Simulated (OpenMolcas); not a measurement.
# Nd³⁺ among point charges: CASSCF levels and susceptibility

Aim: the splitting of the states of Nd³⁺ in the field of 7 point charges, its lowest levels with spin-orbit coupling and its magnetic susceptibility.

Program: OpenMolcas 26.06. Level of theory: state-averaged CASSCF, spin-orbit coupling by RASSI with atomic mean-field integrals. These are calculated values, not measurements, unless marked.

## (1) Starting point

- Species: Nd³⁺ (neodymium, Z = 60, 57 electrons)
- Basis: ANO-RCC-VDZP [7s6p4d2f1g], 68 functions
- Scalar Hamiltonian: DKH2, point nucleus
- Inactive shells: 1s 2s 2p 3s 3p 3d 4s 4p 4d 5s 5p
- Active space: 3 electrons in 7 orbitals (4f)
- Some configurations of this space: 4f³
- Orbitals: optimised for the highest spin of each parity, averaged over all roots

Outer shells as boxes (Hund's rule):

4f3
```
4f [↑ ][↑ ][↑ ][  ][  ][  ][  ]
```

The ion sits among 7 point charges of -0.5 e arranged as a pentagonal bipyramid (D5h), 2.79 Å from the ion, with the axial distance 3.041 Å.

The work runs as a chain of OpenMolcas steps in one folder; each step below is one input file. Labels, J, g values, rates, χT and fits are worked out afterwards by a script from the matrices that RASSI stores.

## (2) One- and two-electron integrals

The input, a.inp:

```
&GATEWAY
Coord
1

Nd 0.0 0.0 0.0
Basis=ANO-RCC-VDZP
Group=NoSym
NoMove
AngMom=0.0 0.0 0.0
AMFI
XField
7 Angstrom 0
2.790000 0.000000 0.000000 -0.500000
0.862157 2.653448 0.000000 -0.500000
-2.257157 1.639921 0.000000 -0.500000
-2.257157 -1.639921 0.000000 -0.500000
0.862157 -2.653448 0.000000 -0.500000
0.000000 0.000000 3.041100 -0.500000
0.000000 0.000000 -3.041100 -0.500000
&SEWARD
```

Command:

```sh
> OMP_NUM_THREADS=1 MOLCAS_MEM=2252 MOLCAS_PROJECT=a pymolcas a.inp > a.log
```

Standard output:

```text
Basis set label: ND.ANO-RCC...7S6P4D2F1G.

      Electronic valence basis set:
      ------------------
      Associated Effective Charge  60.000000 au
      Associated Actual Charge     60.000000 au
      Nuclear Model: Point charge

      Shell  nPrim  nBasis  Cartesian Spherical Contaminant
         s      25       7        X
         p      22       6        X
         d      15       4                 X
         f      11       2                 X
         g       4       1                 X
                  Relativistic Douglas-Kroll-Hess integrals:
                    - DKH order of Hamiltonian: 2
                    - DKH order of Properties : 0
                  Atomic mean-field integrals
```

## (3) Reference wave functions, quartets, 35 roots

The input, a.inp:

```
&RASSCF
FileOrb=start.orb
Symmetry=1
Spin=4
nActEl=3 0 0
Inactive=27
Ras2=7
CIRoot=35 35 1
SDav=35
CIMx=300
Iter=120 100
PrWF=0.3
OrbListing=Nothing
MaxOrb=0
>>> COPY $Project.JobIph JOB001
```

start.orb holds the contracted functions of the basis, ordered by shell, or the orbitals of the step before.

Standard output (excerpt; [...] marks lines left out):

```text
[...]
      Number of active orbitals                  7
[...]
      Spin quantum number                      1.5
[...]
      Active orbitals                            7
[...]
      Number of CSFs                            35
      Number of root(s) required                35
[...]
      Convergence after  8 iterations
[...]
      Natural orbitals and occupation numbers for root  1
      sym 1:   0.162425   0.278293   0.162425   0.785473   0.666545   0.666545   0.278293
      Natural orbitals and occupation numbers for root  2
      sym 1:   0.228975   0.578518   0.035382   0.413498   0.386101   0.771025   0.586502
      Natural orbitals and occupation numbers for root  3
      sym 1:   0.035382   0.578518   0.771025   0.586502   0.228975   0.386100   0.413498
::    RASSCF root number  1 Total energy:  -9616.67995528
::    RASSCF root number  2 Total energy:  -9616.67992525
::    RASSCF root number  3 Total energy:  -9616.67992525
[...]
::    RASSCF root number 27 Total energy:  -9616.57490402
::    RASSCF root number 28 Total energy:  -9616.57487391
::    RASSCF root number 29 Total energy:  -9616.57487391
::    RASSCF root number 30 Total energy:  -9616.57479851
```

## (4) CASSCF: doublets, 112 roots

The input, a.inp:

```
&RASSCF
FileOrb=start.orb
Symmetry=1
Spin=2
nActEl=3 0 0
Inactive=27
Ras2=7
CIRoot=112 112 1
SDav=112
CIMx=300
Iter=120 100
PrWF=0.3
OrbListing=Nothing
MaxOrb=0
CIOnly
>>> COPY $Project.JobIph JOB002
```

Standard output (excerpt; [...] marks lines left out):

```text
[...]
      Number of active orbitals                  7
[...]
      Spin quantum number                      0.5
[...]
      Active orbitals                            7
[...]
      Number of CSFs                           112
      Number of root(s) required               112
[...]
      Natural orbitals and occupation numbers for root  1
      sym 1:   0.390855   0.454595   0.390855   0.441386   0.426328   0.454595   0.441386
      Natural orbitals and occupation numbers for root  2
      sym 1:   0.390855   0.454594   0.390855   0.441386   0.426329   0.454594   0.441386
      Natural orbitals and occupation numbers for root  3
      sym 1:   0.399147   0.453462   0.399147   0.453462   0.423083   0.435850   0.435850
::    RASSCF root number  1 Total energy:  -9616.61416233
::    RASSCF root number  2 Total energy:  -9616.61416231
::    RASSCF root number  3 Total energy:  -9616.61411310
[...]
::    RASSCF root number 27 Total energy:  -9616.58093293
::    RASSCF root number 28 Total energy:  -9616.58070243
::    RASSCF root number 29 Total energy:  -9616.58070243
::    RASSCF root number 30 Total energy:  -9616.58045581
```

CIOnly: the orbitals of an earlier block are kept, and only the CI is solved.

## (5) RASSI: spin-orbit coupling between the states

The input, a.inp:

```
&RASSI
NrOfJobIphs=2 35 89
1 2 3 4 5 6 7 8 9 10 11 12 13 14 15 16 17 18 19 20 21 22 23 24 25 26 27
28 29 30 31 32 33 34 35
1 2 3 4 5 6 7 8 9 10 11 12 13 14 15 16 17 18 19 20 21 22 23 24 25 26 27
28 29 30 31 32 33 34 35 36 37 38 39 40 41 42 43 44 45 46 47 48 49 50 51
52 53 54 55 56 57 58 59 60 61 62 63 64 65 66 67 68 69 70 71 72 73 74 75
76 77 78 79 80 81 82 83 84 85 86 87 88 89
IphNames
JOB001
JOB002
EJob
SpinOrbit
DIPRint=1.0
SOCoupling=1000.0
Subsets=2
Property=9
'ANGMOM' 1 'ANGMOM' 2 'ANGMOM' 3 'MLTPL  1' 1 'MLTPL  1' 2 'MLTPL  1' 3
'AMFI' 1 'AMFI' 2 'AMFI' 3
SOProperty=3
'ANGMOM' 1 'ANGMOM' 2 'ANGMOM' 3
```

Standard output (excerpt; [...] marks lines left out):

```text
SPIN-FREE ENERGIES:
  (Shifted by EMIN (a.u.) =      -9616.6799552765)
 SF State       Relative EMIN(au)   Rel lowest level(eV)    D:o, cm**(-1)      L_eff
     1             0.0000000000        0.0000000000              0.0000         6.0
     2             0.0000300306        0.0008171747              6.5910         6.0
     3             0.0000300306        0.0008171747              6.5910         6.0
     4             0.0001125704        0.0030631968             24.7063         6.0
     5             0.0001125704        0.0030631968             24.7063         6.0
     6             0.0002261873        0.0061548698             49.6424         6.0
     7             0.0002261873        0.0061548698             49.6424         6.0
     8             0.0003391391        0.0092284460             74.4324         6.0
     9             0.0003391391        0.0092284460             74.4324         6.0
    10             0.0004149196        0.0112905381             91.0643         6.0
[...]
Eigenvalues of complex Hamiltonian:
   -----------------------------------
  (Shifted by EMIN (a.u.) =      -9616.6799552765)
 SO State       Relative EMIN(au)   Rel lowest level(eV)    D:o, cm**(-1)     J-value
     1            -0.0169842760        0.0000000000              0.0000         4.5
     2            -0.0169842760        0.0000000000              0.0000         4.5
     3            -0.0169054026        0.0021462531             17.3107         4.3
     4            -0.0169054026        0.0021462531             17.3107         4.3
     5            -0.0167789626        0.0055868621             45.0611         3.8
     6            -0.0167789626        0.0055868621             45.0611         3.8
     7            -0.0166611226        0.0087934513             70.9240         3.1
     8            -0.0166611226        0.0087934513             70.9240         3.1
     9            -0.0166188308        0.0099442690             80.2059         1.7
    10            -0.0166188308        0.0099442690             80.2059         1.7
    11            -0.0078807075        0.2477207185           1998.0023         5.5
[...]
```

These steps: 55 s of run time, 1 thread of Arm Neoverse N1, shared host.

Spin-free states:

```csv
state,degeneracy,E (cm-1),free-ion L (%)
quartet,1,0,I (100)
quartet,2,7,I (100)
quartet,2,25,I (100)
quartet,2,50,I (100)
quartet,2,74,I (100)
quartet,2,91,I (100)
quartet,2,92,I (100)
doublet,2,14440,H (100)
doublet,1,14451,H (100)
doublet,2,14454,H (100)
doublet,2,14462,H (100)
doublet,2,14465,H (100)
doublet,2,14468,H (100)
quartet,2,14587,F (100)
quartet,1,14679,S (100)
quartet,2,14696,F (100)
quartet,2,14726,F (100)
quartet,1,14733,F (100)
doublet,2,19155,G (100)
doublet,2,19212,G (100)
doublet,2,19249,G (100)
doublet,2,19269,G (100)
doublet,1,19276,G (100)
doublet,1,21656,K (100)
```

With spin-orbit coupling:

| E (cm-1) | Degeneracy | 2S+1 | J | abs mJ (%) | g |
| --- | --- | --- | --- | --- | --- |
| 0.0 | 2 | 4 | 4.50 | 1/2 (100) | 0.74 3.65 3.65 |
| 17.3 | 2 | 4 | 4.50 | 3/2 (100) | 0.00 0.00 2.22 |
| 45.1 | 2 | 4 | 4.50 | 5/2 (100) | 0.00 0.00 3.69 |
| 70.9 | 2 | 4 | 4.50 | 7/2 (100) | 0.00 0.00 5.14 |
| 80.2 | 2 | 4 | 4.50 | 9/2 (100) | 0.00 0.00 6.58 |
| 1998 | 2 | 4 | 5.50 | 1/2 (100) | 0.96 5.78 5.78 |
| 2008 | 2 | 4 | 5.50 | 3/2 (100) | 0.00 0.00 2.89 |
| 2026 | 2 | 4 | 5.50 | 5/2 (100) | 0.00 0.00 4.83 |
| 2048 | 2 | 4 | 5.50 | 7/2 (100) | 0.00 0.00 6.77 |
| 2067 | 2 | 4 | 5.50 | 9/2 (100) | 0.00 0.00 8.71 |
| 2076 | 2 | 4 | 5.50 | 11/2 (100) | 0.00 0.00 10.63 |
| 4153 | 2 | 4 | 6.50 | 1/2 (100) | 1.10 7.74 7.74 |
| 4161 | 2 | 4 | 6.50 | 3/2 (100) | 0.00 0.00 3.31 |
| 4176 | 2 | 4 | 6.50 | 5/2 (100) | 0.00 0.00 5.52 |
| 4194 | 2 | 4 | 6.50 | 7/2 (100) | 0.00 0.00 7.74 |
| 4214 | 2 | 4 | 6.50 | 9/2 (100) | 0.00 0.00 9.97 |
| 4229 | 2 | 4 | 6.50 | 11/2 (100) | 0.00 0.00 12.19 |
| 4236 | 2 | 4 | 6.50 | 13/2 (100) | 0.00 0.00 14.40 |
| 6419 | 2 | 4 | 7.50 | 1/2 (100) | 1.19 9.59 9.59 |
| 6426 | 2 | 4 | 7.50 | 3/2 (100) | 0.00 0.00 3.58 |
| 6441 | 2 | 4 | 7.50 | 5/2 (100) | 0.00 0.00 5.98 |
| 6459 | 2 | 4 | 7.50 | 7/2 (100) | 0.00 0.00 8.37 |
| 6479 | 2 | 4 | 7.50 | 9/2 (100) | 0.00 0.00 10.78 |
| 6496 | 2 | 4 | 7.50 | 11/2 (100) | 0.00 0.00 13.19 |

The table of states holds 24 of 69 computed; the rest, higher up, is left out. Principal g values are given for doublets only; a zero marks a field direction without first-order Zeeman splitting.

Powder χT (cm³ K/mol): 0.98 at 2 K, 1.16 at 5 K, 1.37 at 10 K, 1.52 at 20 K, 1.63 at 50 K, 1.66 at 100 K, 1.67 at 150 K, 1.68 at 200 K, 1.69 at 250 K, 1.70 at 300 K.

Stevens parameters of the J = 9/2 multiplet, 80 cm⁻¹ wide (cm⁻¹): B20 = 1.329e+00, B40 = -6.916e-03, B60 = 8.976e-06.

Orbitals of the lowest block (energies include the constant potential of the surroundings):

```
shell     space  energy (hartree)  mean occupation  ⟨r²⟩ (bohr²)
   1s  inactive        -1607.7997            2.000      0.000726
   2s  inactive         -264.7613            2.000        0.0119
   2p  inactive         -236.9256            6.000       0.00957
   3s  inactive          -59.6465            2.000        0.0804
   3p  inactive          -50.6223            6.000        0.0804
   3d  inactive          -37.9060           10.000        0.0684
   4s  inactive          -13.0460            2.000         0.415
   4p  inactive           -9.9709            6.000         0.467
   4d  inactive           -5.4311           10.000         0.576
   4f      RAS2                              3.000          1.10
   5s  inactive           -2.2138            2.000          2.43
   5p  inactive           -1.3407            6.000          3.12
```

## (6) What came out

```
                                            quantity                                value
                                              method                               CASSCF
                              spin-free ground state  quartet, 1-fold in its orbital part
first state of the same spin within the active space                 quartet at 6.59 cm⁻¹
                                        lowest level         2-fold, g = 0.74, 3.65, 3.65
                                          next level                            17.3 cm⁻¹
                                         χT at 300 K                       1.70 cm³ K/mol
                           effective moment at 300 K                              3.69 μB
```

In words: The spin-free ground state (quartet) comes to 100 % from free-ion I terms and keeps the highest spin of the shell. The doublets rest on orbitals optimised for another spin in at least one step, which raises them against the optimised states. Not all states of the active space went into the spin-orbit step. High states of lower spin are left out of the spin-orbit mixing, and CASSCF puts spin-flip levels too high. This is an electrostatic model: the charges have no orbitals.
